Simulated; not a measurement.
This script for a relaxation of the ions of YS₂, space group Fd-3m with the program's Python interface holds a mistake.

The script, `relax_ys2.py`:
```python
"""Relax the ions of YS2 at fixed cell."""

from dataclasses import dataclass
import json
import warnings

import dft
from ase import Atoms
from ase.io import write
import matplotlib.pyplot as plt
import numpy as np


@dataclass(frozen=True)
class RunConfig:
    ecut: int = 530
    functional: str = "pbe"
    mesh: tuple[int, ...] = (3, 3, 3)


cfg = RunConfig()


def main() -> None:
    warnings.simplefilter("ignore", dft.DeckWarning)

    xtal = (
        dft.Lattice.of((0.0, 3.914717, 3.914717), (3.914717, 0.0, 3.914717), (3.914717, 3.914717, 0.0))
        .atom("Y", (0.0, 0.0, 0.0))
        .atom("Y", (0.25, 0.25, 0.25))
        .atom("S", (0.625, 0.625, 0.625))
        .atom("S", (0.125, 0.625, 0.625))
        .atom("S", (0.625, 0.125, 0.625))
        .atom("S", (0.625, 0.625, 0.125))
    )

    model = (
        xtal.calculation()
        .pseudopotentials("paw")
        .occupations(dft.OccupationsMethod.FIXED)
        .basis(cfg.ecut)
        .mixing("msr1")
        .functional(cfg.functional)
        .kpoints(*cfg.mesh)
        .relax(density_extrapolation="none", random_displacement=True, displacement_amplitude=0.1, displacement_seed=784)
    )
    outcome = model.run(threads=1, events_out="ys2.ndjson")
    with open("ys2.ndjson") as stream:
        events = [json.loads(line) for line in stream]
    steps = [e["data"] for e in events if e["event"] == "relax_step"]
    report = outcome.report
    print("step   energy (eV)     max comp. (eV/A)  SCF")
    for s in steps:
        print(f"{s['step']:4d} {s['lagrangian_ev']:15.5f} {s['allowed_force_max_ev_ang']:12.4f} {s['n_scf']:5d}")

    first, last = steps[0], steps[-1]
    symbols = [site.symbol for site in outcome.lattice.sites]
    print(f"energy gained {first['lagrangian_ev'] - last['lagrangian_ev']:.4f} eV in {len(steps) - 1} steps")

    moved = np.linalg.norm(np.array(last["positions_ang"]) - np.array(first["positions_ang"]), axis=1)
    print("displacement by atom (A):", " ".join(f"{s}:{d:.3f}" for s, d in zip(symbols, moved)))

    fig, (top, bottom) = plt.subplots(2, 1, sharex=True, figsize=(4.5, 4))
    top.plot([s["lagrangian_ev"] - last["lagrangian_ev"] for s in steps], "o-")
    top.set_ylabel("E - E(final) (eV)")
    bottom.semilogy([max(s["allowed_force_max_ev_ang"], 1e-6) for s in steps], "s-")
    bottom.set(xlabel="step", ylabel="largest force (eV/A)")
    fig.tight_layout()
    fig.savefig("relax.png", dpi=100)

    print("relaxed fractional positions")
    for site in outcome.lattice.sites:
        print(f"  {site.symbol:2s}", " ".join(f"{v % 1:8.5f}" for v in np.round(site.position_frac, 5)))

    relaxed = Atoms(symbols, positions=[site.position_ang for site in outcome.lattice.sites], cell=outcome.lattice.cell_ang, pbc=True)
    write("relaxed.vasp", relaxed, format="vasp")

    for key in ("converged", "n_iterations", "n_electrons", "n_kpoints", "n_pw", "n_symmetry_ops", "free_energy_ev", "fermi_energy_ev"):
        print(f"{key:18s} {report[key]}")


if __name__ == "__main__":
    main()
```

```console
$ python relax_ys2.py
RunWarning: iter 1: σ=0 fill of 23 bands saw a band overlap (occupied 11.3154 eV > unoccupied 10.8573 eV) — on an unconverged iterate often a transient of an unconverged empty band; one that stands at the close is told there (band_overlap_at_count); if the run fails to converge, the spectrum is likely genuinely [...]
RunWarning: the bands overlap at the fill by count (23 filled at each k-point of a channel): the highest filled level, 9.407968 eV at k-index 0, stands 0.2202 eV over the lowest empty one, 9.187784 eV at k-index 8, so that a fill of the lowest levels lies lower and no gap is reported. A metal, or a carrier in a host's [...]
step   energy (eV)     max comp. (eV/A)  SCF
   1    -11306.37217       0.8232     6
   2    -11307.06980       1.3530     8
   3    -11308.03397       1.9471     8
   4    -11309.17594       1.9102     9
   5    -11310.16651       1.0299     9
   6    -11310.62644       0.5140     9
   7    -11310.76382       0.4052     8
   8    -11310.85782       0.0843     8
   9    -11310.86078       0.0096     9
  10    -11310.86078       0.0096     2
  11    -11310.86087       0.0299     8
  12    -11310.86146       0.0057     8
  13    -11310.86146       0.0057     2
  14    -11310.86165       0.0141     8
  15    -11310.86241       0.0555    10
  16    -11310.86383       0.0855     8
  17    -11310.86548       0.1275     8
  18    -11310.86542       0.0698     8
  19    -11310.86549       0.1273    10
  20    -11310.86551       0.0686     8
  21    -11310.86671       0.0656     9
  22    -11310.86740       0.0511     8
  23    -11310.86837       0.0178     9
  24    -11310.86820       0.0349    11
  25    -11310.86837       0.0179    10
  26    -11310.86821       0.0345    11
  27    -11310.86864       0.0032     9
  28    -11310.86864       0.0073     8
energy gained 4.4965 eV in 27 steps
displacement by atom (A): Y:0.260 Y:0.265 S:0.801 S:0.783 S:0.838 S:0.830
relaxed fractional positions
  Y   0.95996  0.97054  0.03639
  Y   0.21098  0.22018  0.28507
  S   0.79035  0.49001  0.64065
  S   0.16602  0.61632  0.76450
  S   0.60340  0.17173  0.46158
  S   0.48178  0.79603  0.08213
converged          True
n_iterations       8
n_electrons        46.0
n_kpoints          14
n_pw               3383
n_symmetry_ops     1
free_energy_ev     -11310.868638284206
fermi_energy_ev    9.407968204595715
```
(Warnings from the package without file and line, shortened, repeats left out.)

The script ran to its end, but the result can't be trusted. Why?

The fault: fixed occupations, though the bands overlap at this level of theory. The correction:

```diff
--- before
+++ after
@@ -15,2 +15,4 @@
 class RunConfig:
+    filling: str = "fermi_dirac"
+    smearing_width: float = 0.05
     ecut: int = 530
@@ -39,3 +41,3 @@
         .pseudopotentials("paw")
-        .occupations(dft.OccupationsMethod.FIXED)
+        .occupations(cfg.filling, width=cfg.smearing_width)
         .basis(cfg.ecut)
```

With that change:

`python relax_ys2.py` gives:
```text
step   energy (eV)     max comp. (eV/A)  SCF
   1    -11306.63268       0.6116     6
   2    -11307.22464       1.2374     8
   3    -11308.25910       1.7177     8
   4    -11309.39734       1.7187     8
   5    -11310.29623       0.8502     8
   6    -11310.64683       0.3573     9
   7    -11310.78385       0.3496     9
   8    -11310.85263       0.2703     8
   9    -11310.88589       0.1234     9
  10    -11310.89469       0.1352     8
  11    -11310.92202       0.2090     9
  12    -11310.89001       0.6420     8
  13    -11310.95586       0.1768    10
  14    -11310.96482       0.0454     7
  15    -11310.96522       0.0053     7
  16    -11310.96522       0.0053     2
energy gained 4.3325 eV in 15 steps
displacement by atom (A): Y:0.367 Y:0.374 S:0.865 S:0.839 S:0.915 S:0.891
relaxed fractional positions
  Y   0.94665  0.95538  0.05047
  Y   0.19667  0.20539  0.30047
  S   0.80167  0.49165  0.65309
  S   0.19054  0.60275  0.76421
  S   0.59404  0.19926  0.44550
  S   0.48292  0.81037  0.05659
converged          True
n_iterations       2
n_electrons        46.0
n_kpoints          14
n_pw               3383
n_symmetry_ops     1
free_energy_ev     -11310.965221939616
fermi_energy_ev    9.274990134234683
```

File `relaxed.vasp` afterwards:
```text
Y  S
 1.0000000000000000
     0.0000000000000000    3.9147170000000000    3.9147170000000000
     3.9147170000000000    0.0000000000000000    3.9147170000000000
     3.9147170000000000    3.9147170000000000    0.0000000000000000
 Y   S
   2   4
Cartesian
  0.0229226635566278 -0.0112632360026544 -0.3834999407141046
  1.9802854633810103  1.9461595376019634  1.5739573688734290
  4.4813494548027784  5.6949855024358564  5.0629989997995217
  5.3512764428788202  3.7375625021568242  3.1055135922210835
  2.5240715446658264  4.0695195403393774  3.1055559428553443
  3.3938687483158789  2.1120092027523460  5.0628490680134801
```

Notes:
- These settings explore the input space; cutoff and mesh may be short of convergence.
- Spin is left out of this run.
- For a metal this mesh is far too coarse, so the numbers only illustrate the procedure.
- An absolute Fermi energy rests on an arbitrary zero of the periodic potential and has no direct meaning.
- Energies along a relaxation are free energies. A last row that repeats the one before re-solves the same geometry more tightly.
- The first row is the displaced cell, and groups found at tight tolerances show what the force threshold leaves of the kick.
- The cell relaxed to the group Fdd2; tensors and edges are in the axes of the typed cell.
- The structure comes from a database of computed cells and needn't be a stable or known phase.
- Timing: 68 s on 1 thread of AMD EPYC 7R13 Processor (Zen 3), on a shared host, peak memory 0.56 GiB.

(Lines on the test bed's own set-up are left out of the output.)
